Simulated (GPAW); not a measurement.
Crystal: HfB.

```
CELL_PARAMETERS angstrom
0.00000 2.31000 2.31000
2.31000 0.00000 2.31000
2.31000 2.31000 0.00000
ATOMIC_POSITIONS crystal
Hf 0.50000 0.50000 0.50000
B 0.00000 0.00000 0.00000
```

```yaml
Program: GPAW 26.7.0
Task: relaxation of cell and atoms
Functional: PBE
Potentials_or_basis: GPAW PAW data sets (gpaw-data 1.2.1)
Cutoff: 800 eV
Basis: pw
k_mesh: 10 × 10 × 10
Occupations: fermi-dirac, width 0.05 eV
Spin: no spin polarisation
```

At the start: pressure 31.9 GPa; volume 12.33 Å³/atom.

**Question.** Where does the relaxation end?

**Answer.** Over 4 steps the energy falls by 167.0 meV/atom and the volume is 14.19 Å³/atom (+15.1 %); space group Fm-3m (No. 225, to 0.05 Å).

Step by step:
```csv
step,energy change (eV),largest force (eV/Å),pressure (GPa),volume (Å³)
1,0.0000,0.0000,31.87,24.65
2,-0.2053,0.0000,18.12,25.98
3,-0.3320,0.0000,1.87,28.11
4,-0.3340,0.0000,0.14,28.39
```

Final structure:
```yaml
crystal:
  lattice:
    - [0.00000, 2.42116, 2.42116]
    - [2.42116, 0.00000, 2.42116]
    - [2.42116, 2.42116, 0.00000]
  atoms:
    - { symbol: Hf, position: [0.50000, 0.50000, 0.50000] }
    - { symbol: B, position: [0.00000, 0.00000, 0.00000] }
```

Caveat: the real-space grid changes only in steps as the cell moves; the volume moved by over 15 % at a fixed basis, so the end points are rough.

Cost: the PBE cell relaxation behind this (2 atoms in its input) needed 78 s on one thread of Arm Neoverse V2. The host was shared with other jobs.
